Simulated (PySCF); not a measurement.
# From one method to the next for SbAs, part 2 of 2

PySCF 2.14.0; each run moves one setting of the base script, with the edits that it forces.

## Step 5: Gradient

Variant 3 changes step after the SCF: none → gradient.

File input.py:

```python
from pyscf import gto, dft

mol = gto.M(
    atom='Sb 0 0 0; As 0 0 2.921',
    basis='sbkjc',
    ecp={'Sb': 'sbkjc', 'As': 'sbkjc'},
    charge=0,
    spin=0,
    verbose=4,
)
mf = dft.UKS(mol, xc='bhandhlyp')
mf.kernel()
g = mf.nuc_grad_method()
g.grid_response = True
g.kernel()
mf.dip_moment()
print('orbital energies (hartree):', [e[max(0, n-3):n+3].round(4) for e, n in zip(mf.mo_energy, mol.nelec)])
```

On the command line:

```console
OMP_NUM_THREADS=1 python input.py
```

Output:

```text
PySCF version 2.14.0

[INPUT] verbose = 4
[INPUT] num. atoms = 2
[INPUT] num. electrons = 10
[INPUT] charge = 0
[INPUT] spin (= nelec alpha-beta = 2S) = 0
[INPUT] symmetry False subgroup None
[INPUT] Mole.unit = angstrom
[INPUT] Symbol           X                Y                Z      unit          X                Y                Z       unit  Magmom
[INPUT]  1 Sb     0.000000000000   0.000000000000   0.000000000000 AA    0.000000000000   0.000000000000   0.000000000000 Bohr   0.0
[INPUT]  2 As     0.000000000000   0.000000000000   2.921000000000 AA    0.000000000000   0.000000000000   5.519890009855 Bohr   0.0

nuclear repulsion = 4.52907575248203
number of shells = 8
number of NR pGTOs = 40
number of NR cGTOs = 16
basis = sbkjc
ecp = {'Sb': 'sbkjc', 'As': 'sbkjc'}

******** <class 'pyscf.dft.uks.UKS'> ********
method = UKS
initial guess = minao
damping factor = 0
level_shift factor = 0
DIIS = <class 'pyscf.scf.diis.CDIIS'>
diis_start_cycle = 1
diis_space = 8
diis_damp = 0
SCF conv_tol = 1e-09
SCF conv_tol_grad = None
SCF max_cycles = 50
direct_scf = True
direct_scf_tol = 1e-13
number electrons alpha = 5  beta = 5
XC library pyscf.dft.libxc version 7.0.0
    S. Lehtola, C. Steigemann, M. J.T. Oliveira, and M. A.L. Marques.,  SoftwareX 7, 1–5 (2018)
XC functionals = bhandhlyp
    A. D. Becke.,  J. Chem. Phys. 98, 1372 (1993)
    Defined through Gaussian implementation.
radial grids:
    Treutler-Ahlrichs [JCP 102, 346 (1995); DOI:10.1063/1.469408] (M4) radial grids

becke partition: Becke, JCP 88, 2547 (1988); DOI:10.1063/1.454033
pruning grids: <function nwchem_prune>
grids dens level: 3
symmetrized grids: False
atomic radii adjust function: <function treutler_atomic_radii_adjust>
small_rho_cutoff = 0
Set gradient conv threshold to 3.16228e-05
tot grids = 42384
init E= -11.0135268388254
[... the frontier-level lines of each cycle are left out ...]
cycle= 1 E= -11.4803495181882  delta_E= -0.467  |g|= 0.128  |ddm|= 1.63
cycle= 2 E= -11.2940608357734  delta_E= 0.186  |g|= 0.435  |ddm|= 0.674
cycle= 3 E= -11.4940144277501  delta_E= -0.2  |g|= 0.0776  |ddm|=  0.6
cycle= 4 E= -11.4999213400037  delta_E= -0.00591  |g|= 0.0133  |ddm|= 0.0757
cycle= 5 E= -11.5001032500598  delta_E= -0.000182  |g|= 0.000967  |ddm|= 0.0163
cycle= 6 E= -11.5001042863417  delta_E= -1.04e-06  |g|= 0.000431  |ddm|= 0.00176
cycle= 7 E= -11.5001045300489  delta_E= -2.44e-07  |g|= 6.02e-05  |ddm|= 0.0011
cycle= 8 E= -11.5001045352192  delta_E= -5.17e-09  |g|= 1.15e-05  |ddm|= 0.000213
cycle= 9 E= -11.5001045353498  delta_E= -1.31e-10  |g|= 5.73e-07  |ddm|= 1.5e-05
Extra cycle  E= -11.500104535343  delta_E= 6.81e-12  |g|= 2.69e-06  |ddm|= 3.61e-06
converged SCF energy = -11.500104535343  <S^2> = -3.5527137e-15  2S+1 = 1

******** <class 'pyscf.grad.uks.Gradients'> for <class 'pyscf.dft.uks.UKS'> ********
unit = Eh/Bohr
grid_response = True
--------------- UKS gradients ---------------
         x                y                z
0 Sb    -0.0000000000    -0.0000000000    -0.0912496622
1 As     0.0000000000     0.0000000000     0.0912496622
----------------------------------------------
Dipole moment(X, Y, Z, Debye): -0.00000,  0.00000, -1.03697
orbital energies (hartree): [array([-0.2938, -0.2531, -0.2531, -0.1217, -0.1217, -0.0471]), array([-0.2938, -0.2531, -0.2531, -0.1217, -0.1217, -0.0471])]
```

It took 1.9 s on 1 thread of Arm Neoverse V1, shared host; peak memory 0.19 GiB.

Outcome: E(SCF) = -11.500105 Eh (no change), 9 cycles, μ = 1.04 D, gradient on the second atom 0.0912 Eh/bohr.

## Step 6: B3lyp

Variant 4 changes functional: bhandhlyp → b3lyp.

File input.py:

```python
from pyscf import gto, dft

mol = gto.M(
    atom='Sb 0 0 0; As 0 0 2.921',
    basis='sbkjc',
    ecp={'Sb': 'sbkjc', 'As': 'sbkjc'},
    charge=0,
    spin=0,
    verbose=4,
)
mf = dft.UKS(mol, xc='b3lyp')
mf.kernel()
mf.dip_moment()
print('orbital energies (hartree):', [e[max(0, n-3):n+3].round(4) for e, n in zip(mf.mo_energy, mol.nelec)])
```

On the command line:

```console
OMP_NUM_THREADS=1 python input.py
```

Output:

```text
PySCF version 2.14.0

[INPUT] verbose = 4
[INPUT] num. atoms = 2
[INPUT] num. electrons = 10
[INPUT] charge = 0
[INPUT] spin (= nelec alpha-beta = 2S) = 0
[INPUT] symmetry False subgroup None
[INPUT] Mole.unit = angstrom
[INPUT] Symbol           X                Y                Z      unit          X                Y                Z       unit  Magmom
[INPUT]  1 Sb     0.000000000000   0.000000000000   0.000000000000 AA    0.000000000000   0.000000000000   0.000000000000 Bohr   0.0
[INPUT]  2 As     0.000000000000   0.000000000000   2.921000000000 AA    0.000000000000   0.000000000000   5.519890009855 Bohr   0.0

nuclear repulsion = 4.52907575248203
number of shells = 8
number of NR pGTOs = 40
number of NR cGTOs = 16
basis = sbkjc
ecp = {'Sb': 'sbkjc', 'As': 'sbkjc'}

******** <class 'pyscf.dft.uks.UKS'> ********
method = UKS
initial guess = minao
damping factor = 0
level_shift factor = 0
DIIS = <class 'pyscf.scf.diis.CDIIS'>
diis_start_cycle = 1
diis_space = 8
diis_damp = 0
SCF conv_tol = 1e-09
SCF conv_tol_grad = None
SCF max_cycles = 50
direct_scf = True
direct_scf_tol = 1e-13
number electrons alpha = 5  beta = 5
XC library pyscf.dft.libxc version 7.0.0
    S. Lehtola, C. Steigemann, M. J.T. Oliveira, and M. A.L. Marques.,  SoftwareX 7, 1–5 (2018)
XC functionals = b3lyp
    P. J. Stephens, F. J. Devlin, C. F. Chabalowski, and M. J. Frisch.,  J. Phys. Chem. 98, 11623 (1994)
radial grids:
    Treutler-Ahlrichs [JCP 102, 346 (1995); DOI:10.1063/1.469408] (M4) radial grids

becke partition: Becke, JCP 88, 2547 (1988); DOI:10.1063/1.454033
pruning grids: <function nwchem_prune>
grids dens level: 3
symmetrized grids: False
atomic radii adjust function: <function treutler_atomic_radii_adjust>
small_rho_cutoff = 0
Set gradient conv threshold to 3.16228e-05
tot grids = 42384
init E= -11.2224321380338
[... the frontier-level lines of each cycle are left out ...]
cycle= 1 E= -11.5727811621337  delta_E= -0.35  |g|= 0.163  |ddm|= 1.63
cycle= 2 E= -10.9651108459189  delta_E= 0.608  |g|= 0.675  |ddm|= 1.12
cycle= 3 E= -11.4870375722067  delta_E= -0.522  |g|= 0.338  |ddm|=  1.3
cycle= 4 E= -11.5386335135693  delta_E= -0.0516  |g|= 0.256  |ddm|= 0.109
cycle= 5 E= -11.5751503335874  delta_E= -0.0365  |g|= 0.172  |ddm|= 0.102
cycle= 6 E= -11.6011138339386  delta_E= -0.026  |g|= 0.0555  |ddm|= 0.128
cycle= 7 E= -11.6039532839846  delta_E= -0.00284  |g|= 0.0109  |ddm|= 0.0481
cycle= 8 E= -11.6040649281963  delta_E= -0.000112  |g|= 0.00163  |ddm|= 0.00991
cycle= 9 E= -11.6040674266121  delta_E= -2.5e-06  |g|= 0.000204  |ddm|= 0.00152
cycle= 10 E= -11.6040674653424  delta_E= -3.87e-08  |g|= 3.01e-05  |ddm|= 0.000186
cycle= 11 E= -11.604067466203  delta_E= -8.61e-10  |g|= 3.8e-07  |ddm|= 3.22e-05
Extra cycle  E= -11.6040674661933  delta_E= 9.76e-12  |g|= 3.21e-06  |ddm|= 3.84e-06
converged SCF energy = -11.6040674661933  <S^2> = -4.4408921e-15  2S+1 = 1
Dipole moment(X, Y, Z, Debye): -0.00000, -0.00000, -0.90770
orbital energies (hartree): [array([-0.261 , -0.2274, -0.2274, -0.1483, -0.1483, -0.0777]), array([-0.261 , -0.2274, -0.2274, -0.1483, -0.1483, -0.0777])]
```

Wall time 1.6 s (1 thread of Arm Neoverse V1, shared host).

Outcome: E(SCF) = -11.604067 Eh, 11 cycles, μ = 0.91 D.

## Step 7: Comparison

The summary covers parts 1 to 2.

```
          run  E(SCF) (hartree)  from base (eV)  cycles  gap (eV)  SCF dipole (D)                                                                 after the SCF
         base        -11.500105               0       9      3.58            1.04                                                                           n/a
        hse06        -11.599976  not comparable      13      1.70            0.91                                                                           n/a
NEVPT2 (ROHF)        -11.218127  not comparable       9       n/a            1.15  NEVPT2 correlation -4.948 eV (from the SCF energy, the CASSCF gain included)
     gradient        -11.500105          0.0000       9      3.58            1.04                                                                           n/a
        b3lyp        -11.604067  not comparable      11      2.15            0.91                                                                           n/a
```

Wall time on 1 thread of Arm Neoverse V1, shared host, start-up included: base 1.3 s; hse06 3.4 s; NEVPT2 (ROHF) 2.4 s; gradient 1.9 s; b3lyp 1.6 s.

**Reading.** The gap between the frontier levels is 2.2 eV with b3lyp (20 % exact exchange) and 3.6 eV with bhandhlyp (50 %): exact exchange opens it. A lower total energy from another functional means nothing by itself.
